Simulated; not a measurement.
**C2H5Cl2FSi2: relaxing the structure**

What shape does C2H5Cl2FSi2 take? The plan is to relax it.

Method: RKS PBE0-D4/def2-TZVP; program: unnamed code, Gaussian basis.

Plan: relaxation at PBE-D4/def2-SVP; relaxation at PBE0-D4/def2-TZVP.

3 further runs of the same task are left out: 3 set aside as unsound or not needed.

### 1 Starting geometry

12 atoms, charge 0, spin multiplicity 1.

Atoms are counted from 1 here; the program's logs count them from 0.

Bond lengths: F1–Si2 1.543 Å, Si2–Cl3 2.033 Å, Si2–C4 1.895 Å, Si2–H8 1.475 Å, C4–C5 1.275 Å, C4–H9 1.103 Å, C5–Si6 1.831 Å, C5–H10 1.067 Å, Si6–Cl7 2.054 Å, Si6–H11 1.465 Å, Si6–H12 1.496 Å. Angles: F1–Si2–Cl3 110.1°, F1–Si2–C4 110.7°, F1–Si2–H8 112.1°, Cl3–Si2–C4 102.8°, Cl3–Si2–H8 110.0°, C4–Si2–H8 110.8°, Si2–C4–C5 132.9°, Si2–C4–H9 105.0°, C5–C4–H9 122.1°, C4–C5–Si6 130.7°, C4–C5–H10 118.4°, Si6–C5–H10 110.7°, C5–Si6–Cl7 102.3°, C5–Si6–H11 112.7°, C5–Si6–H12 113.1°, Cl7–Si6–H11 108.4°, Cl7–Si6–H12 108.0°, H11–Si6–H12 111.8°.

As a file:

```
F    -3.2756   -0.2181   -0.2346
Si   -1.8578   -0.3336    0.3643
Cl   -1.8028    0.5284    2.2049
C    -0.6255    0.7128   -0.6248
C     0.6473    0.7139   -0.7012
Si    1.8992   -0.2702    0.2017
Cl    1.8534   -2.0623   -0.8012
H    -1.4049   -1.7348    0.4501
H    -1.2476    1.4152   -1.2045
H     1.1178    1.4338   -1.3336
H     3.2487    0.2888    0.0865
H     1.5246   -0.5290    1.6264
```

The start is a force-field geometry with small random shifts, so a cheaper pass at PBE-D4/def2-SVP comes first.

### 2 Optimising with PBE-D4/def2-SVP (cheap first pass)

Input file in.yaml:

```yaml
crystal:
  periodic: [false, false, false]
  atoms:
    - {symbol: F, position_ang: [-3.275600, -0.218100, -0.234600]}
    - {symbol: Si, position_ang: [-1.857800, -0.333600, 0.364300]}
    - {symbol: Cl, position_ang: [-1.802800, 0.528400, 2.204900]}
    - {symbol: C, position_ang: [-0.625500, 0.712800, -0.624800]}
    - {symbol: C, position_ang: [0.647300, 0.713900, -0.701200]}
    - {symbol: Si, position_ang: [1.899200, -0.270200, 0.201700]}
    - {symbol: Cl, position_ang: [1.853400, -2.062300, -0.801200]}
    - {symbol: H, position_ang: [-1.404900, -1.734800, 0.450100]}
    - {symbol: H, position_ang: [-1.247600, 1.415200, -1.204500]}
    - {symbol: H, position_ang: [1.117800, 1.433800, -1.333600]}
    - {symbol: H, position_ang: [3.248700, 0.288800, 0.086500]}
    - {symbol: H, position_ang: [1.524600, -0.529000, 1.626400]}
basis:
  gaussian: {orbitals: def2-SVP}
hamiltonian: {xc: pbe, dispersion: d4}
relax: {f_tol: 0.03, max_steps: 200}
```

Output (excerpt; [...] marks lines left out):

```text
Functional definition: PBE
  name "PBE"
  cite "Perdew, Burke & Ernzerhof, Phys. Rev. Lett. 77, 3865 (1996) doi:10.1103/PhysRevLett.77.3865"
  parent pbe
[...]
1536 factors; their error is unknown
[...]
mean field -45635.39389261 eV, -1677.0697927723 hartree, gradient 5.8e-5 eV, S^2 0.000000; 0 other end points of the search recorded, 0 dependent functions left out
[...]
reference -45635.39393112 eV, -1677.0697941878 hartree; 44, 44 occupied and 95, 95 virtual orbitals, 1536 factors
relax step   1: F+E_penalty+E_count = -45635.80865412 eV  Δ(F+E_penalty+E_count) = +0.000e0 eV  max|allowed force component| = 5.990e0 eV/Å  Δτ_max = 0.0000 Å  (28 SCF iters, accepted)
[...]
relax step   4: F+E_penalty+E_count = -45636.45762628 eV  Δ(F+E_penalty+E_count) = -2.940e-2 eV  max|allowed force component| = 1.831e-1 eV/Å  Δτ_max = 0.0472 Å  (31 SCF iters, accepted)
[...]
relax step   7: F+E_penalty+E_count = -45636.47011915 eV  Δ(F+E_penalty+E_count) = -2.534e-3 eV  max|allowed force component| = 7.033e-2 eV/Å  Δτ_max = 0.0344 Å  (31 SCF iters, accepted)
[...]
relax step  10: F+E_penalty+E_count = -45636.47263839 eV  Δ(F+E_penalty+E_count) = -5.252e-4 eV  max|allowed force component| = 3.227e-2 eV/Å  Δτ_max = 0.0343 Å  (31 SCF iters, accepted)
[...]
1536 factors; their error is unknown
mean field -45636.06910937 eV, -1677.0946065306 hartree, gradient 1.1e-5 eV, S^2 0.000000; 1 other end points of the search recorded, 0 dependent functions left out
[...]
reference -45636.06914823 eV, -1677.0946079588 hartree; 44, 44 occupied and 95, 95 virtual orbitals, 1536 factors
Total energy: -45636.47317712 eV, -1677.1094557468 hartree
Atom 0 at    -3.206677    -0.351490    -0.211833 Å, force     0.007315     0.001537     0.005413 eV/Å
Atom 1 at    -1.720703    -0.269609     0.464877 Å, force    -0.006853    -0.004760     0.000030 eV/Å
Atom 2 at    -1.930463     0.593573     2.335582 Å, force     0.002414    -0.001102     0.002004 eV/Å
Atom 3 at    -0.685087     0.824828    -0.642709 Å, force    -0.000161     0.012908    -0.012595 eV/Å
Atom 4 at     0.661708     0.769890    -0.793549 Å, force     0.009885     0.004874    -0.004675 eV/Å
Atom 5 at     1.818633    -0.379463     0.146430 Å, force    -0.014685    -0.003044    -0.003206 eV/Å
Atom 6 at     2.056625    -2.162329    -0.911342 Å, force     0.005139     0.008917     0.003545 eV/Å
Atom 7 at    -1.198539    -1.659527     0.625019 Å, force    -0.001542    -0.000384    -0.001031 eV/Å
Atom 8 at    -1.258747     1.562091    -1.240524 Å, force     0.008801    -0.010447     0.003941 eV/Å
Atom 9 at     1.135216     1.458646    -1.521207 Å, force    -0.009126    -0.005096     0.006929 eV/Å
Atom 10 at     3.162135     0.270778     0.291609 Å, force    -0.001721    -0.005927    -0.000414 eV/Å
Atom 11 at     1.242701    -0.712488     1.491647 Å, force     0.000534     0.002524     0.000061 eV/Å
Dipole moment:     0.257453     0.276648    -0.111008 e Å
```

It took 82 s on 1 × H100 (card shared with other runs) with 2 threads, shared host; peak host memory 0.82 GiB.

The steps of the relaxation:

| step | energy from step 1 (eV) | largest force component (eV/Å) |
| --- | --- | --- |
| 1 | 0.0000 | 5.9900 |
| 2 | -0.5184 | 2.1030 |
| 3 | -0.6196 | 0.6548 |
| 4 | -0.6490 | 0.1831 |
| 5 | -0.6555 | 0.1534 |
| 6 | -0.6589 | 0.1062 |
| 7 | -0.6615 | 0.0703 |
| 8 | -0.6629 | 0.0357 |
| 9 | -0.6635 | 0.0407 |
| 10 | -0.6640 | 0.0323 |
| 11 | -0.6642 | 0.0232 |
| 12 | -0.6644 | 0.0084 |
| 13 | -0.6645 | 0.0147 |

The force was under the threshold of 0.03 eV/Å already at step 11, but the program went on to step 13.

Close pairs (by a distance rule), those that changed most:

| bond | before (Å) | after (Å) | change (Å) |
| --- | --- | --- | --- |
| F1–Si2 | 1.543 | 1.635 | +0.091 |
| C4–C5 | 1.275 | 1.356 | +0.081 |
| C5–Si6 | 1.831 | 1.882 | +0.052 |
| C5–H10 | 1.067 | 1.108 | +0.041 |
| Si2–Cl3 | 2.033 | 2.071 | +0.038 |
| Si6–H11 | 1.465 | 1.500 | +0.034 |
| Si6–Cl7 | 2.054 | 2.087 | +0.033 |
| Si2–C4 | 1.895 | 1.870 | -0.025 |

(Part 1 of 2 ends here.)

Hardware for the timed run behind this: one NVIDIA H100 GPU, with 2 threads (processor not recorded). The GPU was shared with other jobs. The program was a development build.
